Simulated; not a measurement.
# YPb3: response to strain, part 2 of 2

YPb3 is deformed so: equal xx and yy strain of -2 %. What stress and forces result, by LAPW, PAW and all-electron datasets made for the crystal?

DFT PBEsol; a database cell (COD). «Crystal datasets» are all-electron PAW datasets made for this crystal. Earlier steps stand in the parts before.

## Step 5: Datasets made for this crystal

input.yaml reads:

```yaml
crystal:
  lattice:
    - [4.72654, 0.0, 0.0]
    - [0.0, 4.72654, 0.0]
    - [0.0, 0.0, 4.823]
  atoms:
    - { symbol: "Y", position: [0.0, 0.0, 0.0] }
    - { symbol: Pb, position: [0.0, 0.5, 0.5] }
    - { symbol: Pb, position: [0.5, 0.0, 0.5] }
    - { symbol: Pb, position: [0.5, 0.5, 0.0] }
kpoints:
  mp_grid: { grid: [8, 8, 8] }
scf:
  occupations: { method: fermi_dirac, width: 0.08 }
hamiltonian:
  xc: pbesol
  pseudopotentials: { kind: all_electron, datasets: crystal }
output:
  forces: true
  stress: true
  eigenvalues: true
  efg: { contact_densities: true }
```

The run is started by

```console
$ dft run input.yaml --threads 1 --pin off --max-ram 4096MiB --backend cpu --events-out ev --progress --plain --runs-dir out
```

Standard output:

```text
hamiltonian.pseudopotentials.datasets: crystal makes datasets for this crystal and solves the spheres of its atoms anew in each pass: cutoff 260.0 eV, the density's 1040.0 eV; for an error of 0.50 meV an atom under PBE, 2.0 meV for the cell; an energy difference from a run of another recipe may be off by several times the error for the cell, under r2SCAN by more, where some 0.1 meV an atom stays at smaller errors; Y in spheres of 1.376 Å, 11 of its electrons in bands; Pb in spheres of 1.376 Å, 14 of its electrons in bands
Y, Pb: output.efg is read without spin–orbit coupling, which moves field gradients at and beside such atoms by some per cent and up to a factor of two; PAW files take it under magnetization.noncollinear and magnetization.spin_orbit
Engine: dft
Pseudopotentials: kind: all_electron
Pseudopotential: Y, paw, valence charge 11, recommended cutoff 260 eV (normal), Koelling and Harmon's equation, gaussian nucleus
Pseudopotential: Pb, paw, valence charge 14, recommended cutoff 260 eV (normal), Koelling and Harmon's equation, gaussian nucleus
Functional definition: PBEsol
  exchange = pbesol_x
  correlation = pbesol_c
Crystal: 4 atoms, lattice volume = 107.747 Å³
Basis set: ecut = 260 eV, 1029 PW (Γ), exchange–correlation on 50×50×54 points (8 copies of the dense FFT grid, shifted against one another)
Bands: 32, of which v1, the nominal top of the filled ones, is band 27 counted from 1 (26 counted from 0)
Symmetry: 16 space group operations
Space group: P4/mmm (ITA 123), of the structure as read, at distance tolerance 4.8e-5 Å
k-points: 75 of 512
Non-local potential: Y, projectors of the file, l = 0: 2, l = 1: 2, l = 2: 1
Non-local potential: Pb, projectors of the file, l = 0: 1, l = 1: 1, l = 2: 2
PAW form: soft (Blöchl's): semilocal exchange-correlation on the pseudo side does not see the compensation charge
PAW one-centre angular grid: Y, 590 points (default); XC on its mesh's 1893 points in the sphere
PAW one-centre angular grid: Pb, 590 points (default); XC on its mesh's 1809 points in the sphere
Initial density: superposition of atomic densities (neutral atoms: chi_scale 0, normalization atom)
Initial wavefunctions: pseudopotential atomic-orbital guess
Functional: x = pbesol(κ = 0.804, μ = 0.12345679012345678), c = pbesol(β = 0.046)
iter 1 solved again at ethr=9.33e-4 eV; its pass at ethr=1.00e-1 eV (dr2=4.95e-1 eV) is discarded
SCF iter   1: F=—  HF=-1795812.805439 eV  |F-HF|=—  |Δ(HF+E_count)|=         —  Δρ=1.85e-2  dr2=4.75e-1  ethr=9.33e-4  ⟨swp⟩=3.9  Hψ=12121  notcnv=0
preconditioner: auto → Kerker (q_TF=auto, 2.424 Å⁻¹)  [metal: Δε(μ)=0.006 eV  Ē_g=15.622 eV  σ=0.080 eV  W_gap=0.02  n_scr=26 (ndim 8)  ℏωp=25.5 eV  f_vac=0.000  D(μ)=2.12/eV (n_scr^D=18)]
SCF iter   2: F=—  HF=-1795812.693905 eV  |F-HF|=—  |Δ(HF+E_count)|=   1.12e-1  Δρ=1.20e-2  dr2=2.14e-1  ethr=8.97e-4  ⟨swp⟩=2.2  Hψ=4761  notcnv=0  defer=5
iter 3 solved again at ethr=2.09e-5 eV; its pass at ethr=4.04e-4 eV (dr2=1.11e-2 eV) is discarded
SCF iter   3: F=—  HF=-1795812.600781 eV  |F-HF|=—  |Δ(HF+E_count)|=   9.31e-2  Δρ=2.47e-3  dr2=1.07e-2  ethr=2.09e-5  ⟨swp⟩=2.5  Hψ=10690  notcnv=0  defer=4
SCF iter   4: F=—  HF=-1795812.601274 eV  |F-HF|=—  |Δ(HF+E_count)|=   4.93e-4  Δρ=1.44e-3  dr2=4.03e-3  ethr=2.02e-5  ⟨swp⟩=2.1  Hψ=4477  notcnv=0  defer=5
SCF iter   5: F=—  HF=-1795812.601218 eV  |F-HF|=—  |Δ(HF+E_count)|=   5.61e-5  Δρ=2.97e-4  dr2=1.30e-4  ethr=7.61e-6  ⟨swp⟩=3.1  Hψ=6671  notcnv=0  defer=1
SCF iter   6: F=—  HF=-1795812.601202 eV  |F-HF|=—  |Δ(HF+E_count)|=   1.64e-5  Δρ=9.85e-5  dr2=2.04e-5  ethr=2.46e-7  ⟨swp⟩=3.2  Hψ=4821  notcnv=0  defer=2
SCF iter   7: F=—  HF=-1795812.601200 eV  |F-HF|=—  |Δ(HF+E_count)|=   1.81e-6  Δρ=4.04e-5  dr2=3.72e-6  ethr=3.85e-8  ⟨swp⟩=3.2  Hψ=5253  notcnv=0
SCF iter   8: F=—  HF=-1795812.601199 eV  |F-HF|=—  |Δ(HF+E_count)|=   3.37e-7  Δρ=1.30e-5  dr2=3.36e-7  ethr=7.02e-9  ⟨swp⟩=3.2  Hψ=5038  notcnv=0
SCF iter   9: F=-1795812.601199 eV  HF=-1795812.601199 eV  |F-HF|=2.17e-8  |Δ(HF+E_count)|=  4.66e-10  Δρ=4.65e-6  dr2=2.56e-8  ethr=6.34e-10  ⟨swp⟩=3.4  Hψ=5694  notcnv=0
SCF 1 converged in 9 iterations: F = -1795812.601199 eV  dr2 = 2.56e-8
  Residual-converged pass: ⟨swp⟩=3.8  Hψ=5206  notcnv=0  max |occ|·‖R‖ = 6.6e-6 eV (tolerance 6.7e-6 eV)  dr2=2.39e-8  dr2_onsite=1.12e-8  max |Δocc| = 1.2e-8
SCF converged after 9 iterations
Free energy (F): -1795812.601199 eV
Harris-Foulkes:  -1795812.601199 eV  (|F-HF|=2.17e-8)
Internal energy: -1795812.558458 eV  (E = F + TS)
E sigma→0 (E₀):  -1795812.579829 eV
Entropy (-TS):   -0.042742 eV (-10.685 meV/atom)
Past the cutoff: the bands carry plane waves up to 1.75 times it, of which those up to 1.5 times it add -0.000317 eV an atom, each by itself; the spheres take 0.000535 eV an atom off the energy for waves past 1.75 times it
By the cutoff:   a pressure is off by up to 0.008 GPa (1.2 times the spheres' own share and the shells' term, over an atom's volume, and 0.004 GPa: a bound that held against runs at twice the plane waves)
Past the cutoffs: a stress includes 0.0007 GPa for waves and charges beyond them, in addition to the slope of what the spheres take
In the spheres:  the bands' charges fall short by 9.3e-7 e at most (sound up to 1e-3)
Fermi energy:    17.026388 eV
--- Per-component energies (eV) ---
  The terms above E_closure are by the made datasets' own strengths, without shells solved beside the bands.
--- Forces (eV/Å), atoms counted from 1 ---
  atom   1  Y     -0.00000000    -0.00000000     0.00000000
  atom   2  Pb     0.00000000    -0.00000000     0.00000000
  atom   3  Pb     0.00000000     0.00000000     0.00000000
  atom   4  Pb     0.00000000     0.00000000     0.00000000
  max |Σ_I F_I| component: 6.00e-29 eV/Å
--- Stress (GPa, compression-positive) ---
        1.978985       0.000000       0.000000
        0.000000       1.978985       0.000000
        0.000000       0.000000       1.713956
  P = ⅓ Tr σ = 1.8906 GPa (18.906 kbar)
--- PAW observables at the nuclei: V_zz in 10²¹ V/m², potentials from the cell's mean, atoms counted from 1 ---
  atom   1  Y  V_zz =    +0.308448   η = 0.0000   by run symmetry: allowed
            electrostatic potential = -5717.843936 V   contact ρ = 443212.148278 e/Å³
  atom   2  Pb V_zz =   +30.928130   η = 0.0406   by run symmetry: allowed
            electrostatic potential = -17480.431714 V   contact ρ = 16500106.056715 e/Å³
  atom   3  Pb V_zz =   +30.928130   η = 0.0406   by run symmetry: allowed
            electrostatic potential = -17480.431713 V   contact ρ = 16500106.056720 e/Å³
  atom   4  Pb V_zz =   +35.243410   η = 0.0000   by run symmetry: allowed
            electrostatic potential = -17480.437196 V   contact ρ = 16500102.698657 e/Å³
--- Band table (eV; the first three rows and the last of 75) ---
  k-point 0: bands = ["-26.3167", "-6.3480", "-6.3401", "-6.3401", "-0.2160", "-0.1936", "-0.1936", "-0.1881", "-0.0121", "0.0029", "0.1256", "0.1315", "0.1315", "0.2032", "0.2189", "0.3642", "0.3857", "0.3857", "0.4037", "5.1401", "10.1533", "10.3556", "13.9267", "14.1085", "14.1085", "18.4023", "18.4278", "18.4278", "18.4864", "18.5663"]
  k-point 1: bands = ["-26.3167", "-6.3522", "-6.3407", "-6.3407", "-0.2127", "-0.1741", "-0.1741", "-0.1739", "-0.0086", "0.0159", "0.1223", "0.1334", "0.1334", "0.1924", "0.2191", "0.3534", "0.3627", "0.3627", "0.4038", "5.2468", "9.7419", "10.3967", "14.1633", "14.1633", "14.2807", "17.3352", "17.8904", "17.8904", "18.4881", "18.6471"]
  k-point 2: bands = ["-26.3165", "-6.3621", "-6.3420", "-6.3420", "-0.2045", "-0.1353", "-0.1181", "-0.1181", "0.0002", "0.0517", "0.1140", "0.1374", "0.1374", "0.1616", "0.2193", "0.2991", "0.2991", "0.3235", "0.4038", "5.5594", "8.8655", "10.5038", "14.2977", "14.2977", "15.0184", "16.2651", "17.3621", "17.3621", "18.4921", "18.7277"]
  k-point 74: bands = ["-26.3154", "-6.3610", "-6.3577", "-6.3577", "-0.0911", "-0.0819", "-0.0819", "-0.0654", "-0.0247", "-0.0247", "-0.0020", "0.1544", "0.1544", "0.1630", "0.1763", "0.1861", "0.3537", "0.3623", "0.3623", "8.5010", "8.5263", "8.5263", "12.1355", "13.3652", "13.4442", "13.4442", "17.9928", "19.2217", "19.3019", "19.7322"]
```

Wall time 35 s (1 thread of Intel Xeon Platinum 8259CL at 2.50GHz (Skylake/Cascade Lake), shared host); peak memory 0.82 GiB.

Result: pressure 1.89 GPa; no gap; Vzz Y1 0.31 (η = 0.00), Pb2 30.9 (η = 0.04), Pb4 35.2 (η = 0.00) (10²¹ V/m²).

## Step 6: Stress and forces compared

Stress (GPa, compression positive):

| method | xx | yy | zz | yz | xz | xy |
| --- | --- | --- | --- | --- | --- | --- |
| LAPW | 1.98 | 1.98 | 1.71 | 0.00 | 0.00 | 0.00 |
| PAW | 1.97 | 1.97 | 1.71 | 0.00 | 0.00 | 0.00 |
| crystal datasets | 1.98 | 1.98 | 1.71 | 0.00 | 0.00 | 0.00 |

| method | pressure (GPa) | Vzz Y1 (10²¹ V/m²) | Vzz Pb2 (10²¹ V/m²) | Vzz Pb4 (10²¹ V/m²) | SCF cycles, by the record's count |
| --- | --- | --- | --- | --- | --- |
| LAPW | 1.89 | – | – | – | 12 |
| PAW | 1.88 | 0.31 | 30.86 | 35.19 | 6 |
| crystal datasets | 1.89 | 0.31 | 30.93 | 35.24 | 9 |

## Step 7: What came out

The summary covers parts 1 to 2.

| quantity | value |
| --- | --- |
| pressure | LAPW 1.89, PAW 1.88, crystal datasets 1.89 GPa |
| largest shear or deviatoric stress (LAPW) | 0.18 GPa |

What this shows: The largest part of the stress beyond the pressure is 0.18 GPa in size, in the zz component; the atoms are carried along and not relaxed. No run of the undeformed cell stands beside it, so pressure and stress hold what the given cell had before the change, as far as its symmetry allows. PAW: stress within 0.01 GPa of LAPW. Crystal datasets: stress within 0.01 GPa of LAPW. Spin-orbit coupling is left out, though the cell holds Pb; in elements this heavy it can shift bands and gaps by tenths of an eV.
